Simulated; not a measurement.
# CH4BFN2: single points with varied inputs

Aim: run CH4BFN2 under a spread of inputs, and see what each costs and gives.

Computed with an electronic-structure code, Gaussian basis. Level: the settings change from run to run.

**1. The relaxed structure**

The structure was relaxed beforehand with PBE0-D4 in a triple-zeta def2 set.

SMILES `NC1(F)BN1`, 9 atoms, charge 0, spin multiplicity 1.

Atoms are counted from 1 here; the program's logs count them from 0.

Bond lengths: N1–C2 1.406 Å, N1–H6 1.015 Å, N1–H7 1.011 Å, C2–F3 1.404 Å, C2–B4 1.547 Å, C2–N5 1.419 Å, B4–N5 1.354 Å, B4–H8 1.182 Å, N5–H9 1.006 Å. Angles: C2–N1–H6 111.4°, C2–N1–H7 110.7°, H6–N1–H7 108.1°, N1–C2–F3 111.5°, N1–C2–B4 127.4°, N1–C2–N5 119.9°, F3–C2–B4 118.3°, F3–C2–N5 112.0°, B4–C2–N5 54.1°, C2–B4–N5 58.1°, C2–B4–H8 157.1°, N5–B4–H8 144.7°, C2–N5–B4 67.8°, C2–N5–H9 136.1°, B4–N5–H9 156.1°.

Geometry (Å):

```tsv
atom	x (Å)	y (Å)	z (Å)
N1	-0.5761	0.2992	1.2212
C2	0.2812	0.0873	0.1277
F3	1.4580	0.8439	0.2432
B4	0.2677	-1.1029	-0.8600
N5	-0.2378	0.1084	-1.1928
H6	-0.6786	1.2878	1.4257
H7	-0.2187	-0.1579	2.0490
H8	0.4779	-2.1999	-1.2458
H9	-0.6852	0.7879	-1.7854
```

**2. BLYP/def2-mTZVPP**

Options: D4 dispersion.

in.yaml reads:

```yaml
crystal:
  periodic: [false, false, false]
  atoms:
    - {symbol: N, position_ang: [-0.576130, 0.299234, 1.221242]}
    - {symbol: C, position_ang: [0.281224, 0.087261, 0.127668]}
    - {symbol: F, position_ang: [1.458049, 0.843929, 0.243215]}
    - {symbol: B, position_ang: [0.267718, -1.102899, -0.859964]}
    - {symbol: N, position_ang: [-0.237835, 0.108357, -1.192813]}
    - {symbol: H, position_ang: [-0.678552, 1.287775, 1.425663]}
    - {symbol: H, position_ang: [-0.218720, -0.157938, 2.049039]}
    - {symbol: H, position_ang: [0.477926, -2.199896, -1.245780]}
    - {symbol: H, position_ang: [-0.685179, 0.787875, -1.785371]}
basis:
  gaussian: {orbitals: def2-mTZVPP}
hamiltonian: {xc: {name: BLYP}, dispersion: d4}
output: {forces: true}
```

The run is started by

```console
dft run in.yaml --threads 2 --pin off --events-out ev --progress --plain --max-ram 4352MiB
```

The program printed, cut to the lines that bear on the results:

```text
Functional definition: BLYP
  name "BLYP"
  cite "Becke, Phys. Rev. A 38, 3098 (1988) doi:10.1103/PhysRevA.38.3098"
  cite "Lee, Yang & Parr, Phys. Rev. B 37, 785 (1988) doi:10.1103/PhysRevB.37.785"
[...]
1050 factors; their error is unknown
[...]
mean field -7475.52108878 eV, -274.7203329224 hartree, gradient 2.1e-5 eV, S^2 0.000000; 0 other end points of the search recorded, 0 dependent functions left out
[...]
reference -7475.52139369 eV, -274.7203441277 hartree; 19, 19 occupied and 111, 111 virtual orbitals, 1050 factors
Total energy: -7475.85693249 eV, -274.7326749513 hartree
Atom 0 at    -0.576130     0.299234     1.221242 Å, force    -0.566795    -0.136995     0.150415 eV/Å
Atom 1 at     0.281224     0.087261     0.127668 Å, force    -0.322627    -0.540460     0.218765 eV/Å
Atom 2 at     1.458049     0.843929     0.243215 Å, force     1.143588     0.699251     0.098330 eV/Å
Atom 3 at     0.267718    -1.102899    -0.859964 Å, force     0.154095    -0.652274    -0.066285 eV/Å
Atom 4 at    -0.237835     0.108357    -1.192813 Å, force    -0.278147     0.117753    -0.600712 eV/Å
Atom 5 at    -0.678552     1.287775     1.425663 Å, force    -0.060332     0.403233     0.126056 eV/Å
Atom 6 at    -0.218720    -0.157938     2.049039 Å, force     0.122605    -0.166729     0.366783 eV/Å
Atom 7 at     0.477926    -2.199896    -1.245780 Å, force     0.008273    -0.020233    -0.018419 eV/Å
Atom 8 at    -0.685179     0.787875    -1.785371 Å, force    -0.200662     0.296454    -0.274933 eV/Å
Dipole moment:    -0.259062     0.097194    -0.054044 e Å
```

It took 1.9 s on 2 threads of Arm Neoverse V1, shared host.

Largest force 1.344 eV/Å, dipole 1.35 D.

**3. B2PLYP/aug-cc-pVTZ**

This run has charge +1, multiplicity 2, atoms shaken by 0.08 Å, the search for lower states set to full.

in.yaml reads:

```yaml
crystal:
  periodic: [false, false, false]
  atoms:
    - {symbol: N, position_ang: [-0.423414, 0.412407, 1.273916]}
    - {symbol: C, position_ang: [0.314739, 0.220924, 0.098380]}
    - {symbol: F, position_ang: [1.467648, 0.810009, 0.271081]}
    - {symbol: B, position_ang: [0.224213, -1.069356, -0.999404]}
    - {symbol: N, position_ang: [-0.223747, 0.214557, -1.231116]}
    - {symbol: H, position_ang: [-0.681104, 1.279062, 1.309370]}
    - {symbol: H, position_ang: [-0.267263, -0.167360, 2.036057]}
    - {symbol: H, position_ang: [0.371185, -2.209196, -1.300773]}
    - {symbol: H, position_ang: [-0.725336, 0.855956, -1.833426]}
basis:
  gaussian: {orbitals: aug-cc-pVTZ}
total_charge: 1
magnetization: {spin_polarized: true, initial_magnetization: 1}
hamiltonian: {xc: {name: B2PLYP}}
scf: {lower_state_search: full}
output: {forces: true}
```

Launched as before.

The program printed, cut to the lines that bear on the results:

```text
Functional definition: B2PLYP
  name "B2PLYP"
  cite "Grimme, J. Chem. Phys. 124, 034108 (2006) doi:10.1063/1.2148954"
  cite "Becke, Phys. Rev. A 38, 3098 (1988) doi:10.1103/PhysRevA.38.3098"
  cite "Lee, Yang & Parr, Phys. Rev. B 37, 785 (1988) doi:10.1103/PhysRevB.37.785"
[...]
1878 factors; integrals over basis functions are off by at most 1.2e-3 eV
[...]
mean field -7453.95507826 eV, -273.9277966538 hartree, gradient 7.6e-6 eV, S^2 0.754595; 6 other end points of the search recorded, 0 dependent functions left out
5 core orbitals not correlated: weight in the atoms' cores, before any rotation towards them, 1.000 or more for the frozen orbitals, at most 0.000 for the correlated occupied ones
reference -7453.95523566 eV, -273.9278024380 hartree; 14, 13 occupied and 303, 304 virtual orbitals, 1878 factors
second order -29.58941871 eV of doubles, -0.00000000 eV of singles
[...]
Total energy: -7461.94437871 eV, -274.2213980299 hartree
Atom 0 at    -0.423414     0.412407     1.273916 Å, force     1.129742    -6.391709    -3.867527 eV/Å
Atom 1 at     0.314739     0.220924     0.098380 Å, force    -1.351355     2.729918     2.644457 eV/Å
Atom 2 at     1.467648     0.810009     0.271081 Å, force     1.937483    -0.290421    -1.256162 eV/Å
Atom 3 at     0.224213    -1.069356    -0.999404 Å, force    -1.404894     0.619434    -2.353923 eV/Å
Atom 4 at    -0.223747     0.214557    -1.231116 Å, force     1.523558    -2.968276     1.493101 eV/Å
Atom 5 at    -0.681104     1.279062     1.309370 Å, force    -2.614488     6.121723     1.106863 eV/Å
Atom 6 at    -0.267263    -0.167360     2.036057 Å, force     0.549735    -0.551149     1.671386 eV/Å
Atom 7 at     0.371185    -2.209196    -1.300773 Å, force     0.177305     0.358580     0.521491 eV/Å
Atom 8 at    -0.725336     0.855956    -1.833426 Å, force     0.052914     0.371899     0.040315 eV/Å
Dipole moment:    -0.366165    -0.287036    -0.331034 e Å
```

It took 2.3 min on 2 threads of Arm Neoverse V1, shared host; peak memory 1.9 GiB.

Largest force 7.556 eV/Å, ⟨S²⟩ 0.755.

**4. B2GP-PLYP/cc-pVTZ**

Options: coordinates scaled by 1.25.

in.yaml reads:

```yaml
crystal:
  periodic: [false, false, false]
  atoms:
    - {symbol: N, position_ang: [-0.720163, 0.374043, 1.526553]}
    - {symbol: C, position_ang: [0.351530, 0.109077, 0.159585]}
    - {symbol: F, position_ang: [1.822561, 1.054911, 0.304019]}
    - {symbol: B, position_ang: [0.334648, -1.378624, -1.074955]}
    - {symbol: N, position_ang: [-0.297294, 0.135447, -1.491017]}
    - {symbol: H, position_ang: [-0.848189, 1.609719, 1.782078]}
    - {symbol: H, position_ang: [-0.273400, -0.197422, 2.561299]}
    - {symbol: H, position_ang: [0.597407, -2.749870, -1.557225]}
    - {symbol: H, position_ang: [-0.856473, 0.984844, -2.231713]}
basis:
  gaussian: {orbitals: cc-pVTZ}
hamiltonian: {xc: {name: B2GP-PLYP}}
output: {forces: true}
```

Same command.

The program printed, cut to the lines that bear on the results:

```text
Functional definition: B2GP-PLYP
  name "B2GP-PLYP"
  cite "Karton, Tarnopolsky, Lamère, Schatz & Martin, J. Phys. Chem. A 112, 12868 (2008) doi:10.1021/jp801805p"
  cite "Becke, Phys. Rev. A 38, 3098 (1988) doi:10.1103/PhysRevA.38.3098"
  cite "Lee, Yang & Parr, Phys. Rev. B 37, 785 (1988) doi:10.1103/PhysRevB.37.785"
[...]
1221 factors; integrals over basis functions are off by at most 1.1e-3 eV
[...]
mean field -7449.46773417 eV, -273.7628898001 hartree, gradient 8.7e-6 eV, S^2 0.000000; 0 other end points of the search recorded, 0 dependent functions left out
5 core orbitals not correlated: weight in the atoms' cores, before any rotation towards them, 1.000 or more for the frozen orbitals, at most 0.000 for the correlated occupied ones
reference -7449.46785772 eV, -273.7628943405 hartree; 14, 14 occupied and 187, 187 virtual orbitals, 1221 factors
second order -32.33024645 eV of doubles, -0.00000000 eV of singles
[...]
Total energy: -7461.10674644 eV, -274.1906156119 hartree
Atom 0 at    -0.720163     0.374043     1.526553 Å, force     2.561434     1.508983     0.807589 eV/Å
Atom 1 at     0.351530     0.109077     0.159585 Å, force    -0.394661    -0.066923    -1.547991 eV/Å
Atom 2 at     1.822561     1.054911     0.304019 Å, force    -3.831637    -2.293636    -0.413568 eV/Å
Atom 3 at     0.334648    -1.378624    -1.074955 Å, force    -1.455031     4.628254    -0.329591 eV/Å
Atom 4 at    -0.297294     0.135447    -1.491017 Å, force     1.403541    -1.658468     2.586813 eV/Å
Atom 5 at    -0.848189     1.609719     1.782078 Å, force     1.229475    -4.986563    -1.028383 eV/Å
Atom 6 at    -0.273400    -0.197422     2.561299 Å, force    -1.097944     2.665796    -4.382118 eV/Å
Atom 7 at     0.597407    -2.749870    -1.557225 Å, force    -0.716796     3.730812     1.299806 eV/Å
Atom 8 at    -0.856473     0.984844    -2.231713 Å, force     2.301619    -3.528255     3.007444 eV/Å
Dipole moment:    -0.456247    -0.218770    -0.105059 e Å
```

It took 15 s on 2 threads of Arm Neoverse V1, shared host; peak memory 0.62 GiB.

Largest force 5.245 eV/Å, dipole 2.48 D.

**5. r2SCAN/def2-SVP**

Set apart from the defaults: a grid of angular degree 23.

in.yaml reads:

```yaml
crystal:
  periodic: [false, false, false]
  atoms:
    - {symbol: N, position_ang: [-0.576130, 0.299234, 1.221242]}
    - {symbol: C, position_ang: [0.281224, 0.087261, 0.127668]}
    - {symbol: F, position_ang: [1.458049, 0.843929, 0.243215]}
    - {symbol: B, position_ang: [0.267718, -1.102899, -0.859964]}
    - {symbol: N, position_ang: [-0.237835, 0.108357, -1.192813]}
    - {symbol: H, position_ang: [-0.678552, 1.287775, 1.425663]}
    - {symbol: H, position_ang: [-0.218720, -0.157938, 2.049039]}
    - {symbol: H, position_ang: [0.477926, -2.199896, -1.245780]}
    - {symbol: H, position_ang: [-0.685179, 0.787875, -1.785371]}
basis:
  gaussian: {orbitals: def2-SVP, final_grid: {core_spheres: 8, valence_spheres: 7, degree: 23}}
hamiltonian: {xc: {name: r2SCAN}}
```

Same command.

The program printed:

```text
Functional definition: r2SCAN
  name "r2SCAN"
  cite "Furness, Kaplan, Ning, Perdew & Sun, J. Phys. Chem. Lett. 11, 8208 (2020) doi:10.1021/acs.jpclett.0c02405"
  cite "Furness, Kaplan, Ning, Perdew & Sun, J. Phys. Chem. Lett. 11, 9248 (2020) doi:10.1021/acs.jpclett.0c03077"
  parent r2scan
  parameter k0 = 0.174
  parameter k1 = 0.065
  parameter a1 = 4.9479
  exchange = r2scan_x(k0 = k0, k1 = k1, a1 = a1)
  correlation = r2scan_c
1036 factors; their error is unknown
mean field evaluation 1: about -7457.3325 eV, gradient 6.2e1 eV
mean field evaluation 2: about -7447.1863 eV, gradient 9.0e1 eV
mean field evaluation 4: about -7465.0463 eV, gradient 4.3e0 eV
mean field evaluation 8: about -7465.0803 eV, gradient 2.1e-1 eV
mean field evaluation 16: about -7465.0129 eV, gradient 2.6e-4 eV
mean field -7465.01287213 eV, -274.3341630834 hartree, gradient 7.2e-6 eV, S^2 0.000000; 0 other end points of the search recorded, 0 dependent functions left out
reference -7465.01288068 eV, -274.3341633973 hartree; 19, 19 occupied and 71, 71 virtual orbitals, 1036 factors
Total energy: -7465.01288068 eV, -274.3341633973 hartree
```

Run time: 1.1 s. Hardware: 2 threads of Arm Neoverse V1, shared host.

(Continued in part 2 of 2.)
